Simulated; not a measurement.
**C2H7O2Ta: trial inputs and their diagnosis**

3 inputs were typed for C2H7O2Ta. Each is run as it stands; the log then has to tell whether the result can be used.

The runs use an electronic-structure code, Gaussian basis; the settings change from run to run.

**1. The relaxed structure**

An earlier PBE0-D4 in a triple-zeta def2 set relaxation fixed the geometry. Ta takes a core potential in def2 sets; no spin-orbit term is included.

SMILES `[CH3][Ta]([CH3])(=[O])[OH]`, 12 atoms, charge 0, spin multiplicity 1.

Atoms are counted from 1 here; the program's logs count them from 0.

Bond lengths: C1–Ta2 2.160 Å, C1–H6 1.096 Å, C1–H7 1.097 Å, C1–H8 1.094 Å, Ta2–C3 2.160 Å, Ta2–O4 1.716 Å, Ta2–O5 1.907 Å, C3–H9 1.096 Å, C3–H10 1.094 Å, C3–H11 1.097 Å, O5–H12 0.956 Å. Angles: Ta2–C1–H6 112.1°, Ta2–C1–H7 108.6°, Ta2–C1–H8 112.6°, H6–C1–H7 108.0°, H6–C1–H8 108.4°, H7–C1–H8 106.9°, C1–Ta2–C3 108.0°, C1–Ta2–O4 106.5°, C1–Ta2–O5 112.8°, C3–Ta2–O4 106.5°, C3–Ta2–O5 112.8°, O4–Ta2–O5 109.8°, Ta2–C3–H9 112.1°, Ta2–C3–H10 112.6°, Ta2–C3–H11 108.6°, H9–C3–H10 108.4°, H9–C3–H11 108.0°, H10–C3–H11 106.9° and more.

**2. Attempt 1**

File in.yaml:

```yaml
crystal:
  periodic: [false, false, false]
  atoms:
    - {symbol: C, position_ang: [-1.594611, -0.009924, -0.922034]}
    - {symbol: Ta, position_ang: [0.508708, 0.189969, -0.472353]}
    - {symbol: C, position_ang: [0.903814, -0.879897, 1.362104]}
    - {symbol: O, position_ang: [1.353497, -0.642211, -1.713303]}
    - {symbol: O, position_ang: [1.082217, 2.007026, -0.407697]}
    - {symbol: H, position_ang: [-2.221672, 0.545237, -0.215230]}
    - {symbol: H, position_ang: [-1.867397, -1.070840, -0.857867]}
    - {symbol: H, position_ang: [-1.840606, 0.321366, -1.935090]}
    - {symbol: H, position_ang: [0.457988, -0.384878, 2.232245]}
    - {symbol: H, position_ang: [1.973436, -1.010584, 1.550082]}
    - {symbol: H, position_ang: [0.468511, -1.884035, 1.282271]}
    - {symbol: H, position_ang: [0.853113, 2.763572, 0.130770]}
basis:
  gaussian: {orbitals: def2-TZVPP, fitting: {mean_field: def2-universal-jkfit}}
hamiltonian: {xc: {name: wB97M-V}}
scf: {max_iter: 3}
```

Command:

```bash
dft run in.yaml --threads 4 --pin off --events-out ev --progress --plain --max-ram 11315MiB
```

Standard output:

```text
Error: invalid value for `basis.gaussian`: such a run doesn't read scf.max_iter; remove what it names
```

Wall time 0.05 s (4 threads of AMD EPYC 9R45, shared host).

Diagnosis: The program refused the input. The input holds a key that doesn't belong there. To mend it, remove the key, or spell it as the input reference has it.

**3. Attempt 2**

File in.yaml:

```yaml
crystal:
  periodic: [false, false, false]
  atoms:
    - {symbol: C, position_ang: [-1.481339, -0.167792, -1.023319]}
    - {symbol: Ta, position_ang: [0.509042, 0.227302, -0.463208]}
    - {symbol: C, position_ang: [0.875562, -0.896593, 1.392763]}
    - {symbol: O, position_ang: [1.312074, -0.519562, -1.541025]}
    - {symbol: O, position_ang: [1.216606, 1.959765, -0.310836]}
    - {symbol: H, position_ang: [-2.181274, 0.543685, -0.229329]}
    - {symbol: H, position_ang: [-1.965458, -1.061712, -0.800026]}
    - {symbol: H, position_ang: [-1.611741, 0.223706, -1.927529]}
    - {symbol: H, position_ang: [0.522209, -0.391332, 2.234673]}
    - {symbol: H, position_ang: [1.831387, -0.857452, 1.656782]}
    - {symbol: H, position_ang: [0.534115, -1.931591, 1.128241]}
    - {symbol: H, position_ang: [0.825532, 2.709496, -0.121181]}
basis:
  gaussian: {orbitals: def2-TZVP}
hamiltonian: {xc: {name: B3LYP}, dispersion: d4}
relax: {f_tol: 0.0001, max_steps: 3}
output: {forces: true}
```

The command is unchanged.

Standard output:

```text
Functional definition: B3LYP
  name "B3LYP"
  cite "Stephens, Devlin, Chabalowski & Frisch, J. Phys. Chem. 98, 11623 (1994) doi:10.1021/j100096a001"
  cite "Becke, Phys. Rev. A 38, 3098 (1988) doi:10.1103/PhysRevA.38.3098"
  cite "Lee, Yang & Parr, Phys. Rev. B 37, 785 (1988) doi:10.1103/PhysRevB.37.785"
  cite "Vosko, Wilk & Nusair, Can. J. Phys. 58, 1200 (1980) doi:10.1139/p80-159"
  parameter a0 = 0.2
  parameter ax = 0.72
  parameter ac = 0.81
  exchange = (1 - a0 - ax)*slater_x + ax*b88_x + a0*exact_x
  correlation = (1 - ac)*vwn_rpa_c + ac*lyp_c
1344 factors; their error is unknown
mean field evaluation 1: about -7811.4755 eV, gradient 1.2e2 eV
mean field evaluation 2: about -7720.4717 eV, gradient 2.5e2 eV
mean field evaluation 4: about -7837.0493 eV, gradient 2.3e1 eV
mean field evaluation 8: about -7837.9634 eV, gradient 2.0e-1 eV
mean field evaluation 16: about -7837.9624 eV, gradient 3.8e-3 eV
mean field -7837.96241058 eV, -288.0398058271 hartree, gradient 1.4e-5 eV, S^2 0.000000; 0 other end points of the search recorded, 0 dependent functions left out
the calculation of the forces begins
reference -7837.96270136 eV, -288.0398165130 hartree; 24, 24 occupied and 182, 182 virtual orbitals, 1344 factors
relax step   1: F+E_penalty+E_count = -7838.33966784 eV  Δ(F+E_penalty+E_count) = +0.000e0 eV  max|allowed force component| = 1.178e1 eV/Å  Δτ_max = 0.0000 Å  (33 SCF iters, accepted)
these checks for a lower state are left out or cut short: starts, cluster_reference, orbital_swaps, neighbouring_geometries, increment
1344 factors; their error is unknown
mean field -7840.70002314 eV, -288.1404112330 hartree, gradient 1.5e-5 eV, S^2 0.000000; 0 other end points of the search recorded, 0 dependent functions left out
the calculation of the forces begins
reference -7840.70031823 eV, -288.1404220775 hartree; 24, 24 occupied and 182, 182 virtual orbitals, 1344 factors
relax step   2: F+E_penalty+E_count = -7841.06253234 eV  Δ(F+E_penalty+E_count) = -2.723e0 eV  max|allowed force component| = 2.395e0 eV/Å  Δτ_max = 0.1915 Å  (40 SCF iters, accepted)
these checks for a lower state are left out or cut short: starts, cluster_reference, orbital_swaps, neighbouring_geometries, increment
1344 factors; their error is unknown
mean field evaluation 32: about -7840.9048 eV, gradient 3.4e-1 eV
mean field -7840.90497756 eV, -288.1479431690 hartree, gradient 1.0e-5 eV, S^2 0.000000; 0 other end points of the search recorded, 0 dependent functions left out
the calculation of the forces begins
reference -7840.90527132 eV, -288.1479539646 hartree; 24, 24 occupied and 182, 182 virtual orbitals, 1344 factors
relax step   3: F+E_penalty+E_count = -7841.26928751 eV  Δ(F+E_penalty+E_count) = -2.068e-1 eV  max|allowed force component| = 7.058e-1 eV/Å  Δτ_max = 0.1568 Å  (41 SCF iters, accepted)
Error: geometry relaxation did not converge after 3 steps: max|allowed force component| = 7.06e-1 eV/Å (threshold 1.0e-4). Raise `relax.max_steps` over both its present limit and 3, loosen `relax.f_tol`, or start from a geometry closer to equilibrium. Where this run's directory can be resumed (`checkpoint.write`), a resume goes on for up to `relax.max_steps` more
```

Run time: 4.1 s. Hardware: 4 threads of AMD EPYC 9R45, shared host; peak memory 0.54 GiB.

**Diagnosis.** The run did not converge. The relaxation is allowed too few steps for its threshold. The start was also shaken off the relaxed geometry, so there is far to go. To mend it, raise relax.max_steps.

**4. Attempt 3**

File in.yaml:

```yaml
crystal:
  periodic: [true, true, true]
  atoms:
    - {symbol: C, position_ang: [-1.605140, -0.042755, -0.908993]}
    - {symbol: Ta, position_ang: [0.531455, 0.159020, -0.527190]}
    - {symbol: C, position_ang: [0.854669, -0.866760, 1.402067]}
    - {symbol: O, position_ang: [1.343160, -0.652476, -1.707997]}
    - {symbol: O, position_ang: [1.078010, 1.993983, -0.351625]}
    - {symbol: H, position_ang: [-2.225445, 0.594212, -0.227244]}
    - {symbol: H, position_ang: [-1.874401, -1.083713, -0.824539]}
    - {symbol: H, position_ang: [-1.893311, 0.383383, -1.978412]}
    - {symbol: H, position_ang: [0.448060, -0.424317, 2.281291]}
    - {symbol: H, position_ang: [2.020901, -1.079732, 1.567901]}
    - {symbol: H, position_ang: [0.495538, -1.872728, 1.279780]}
    - {symbol: H, position_ang: [0.808058, 2.747933, 0.114558]}
basis:
  gaussian: {orbitals: def2-TZVP}
hamiltonian: {xc: {name: BHLYP}, dispersion: d3bjatm}
```

Same command.

Standard output:

```text
Error: YAML parse error: error: line 2 column 3: crystal: missing field `lattice` (a structure is typed as `lattice` and `atoms`, a molecule's as `atoms` in Å alone, or read from a run's directory, `checkpoint`)
 --> <input>:2:3
  |
1 | crystal:
2 |   periodic: [true, true, true]
  |   ^ crystal: missing field `lattice` (a structure is typed as `lattice` and `atoms`, a molecule's as `atoms` in Å alone, or read from a run's directory, `checkpoint`)
3 |   atoms:
4 |     - {symbol: C, position_ang: [-1.605140, -0.042755, -0.908993]}
  |
```

Wall time 0.05 s (4 threads of AMD EPYC 9R45, shared host).

**Diagnosis.** Refused before any calculation. The molecule is marked periodic without a cell. Its coordinates are also moved off the relaxed structure. To mend it, set periodic to false, or give a lattice.

**5. Summary**

| attempt | level | ended | cause | time |
| --- | --- | --- | --- | --- |
| 1 | wB97M-V/def2-TZVPP | refused | the input holds a key that doesn't belong there | 0.05 s |
| 2 | B3LYP/def2-TZVP | not converged | the relaxation is allowed too few steps for its threshold | 4.1 s |
| 3 | BHLYP/def2-TZVP | refused | the molecule is marked periodic without a cell | 0.05 s |

2 refused, 1 not converged. A refusal costs next to no computing time.
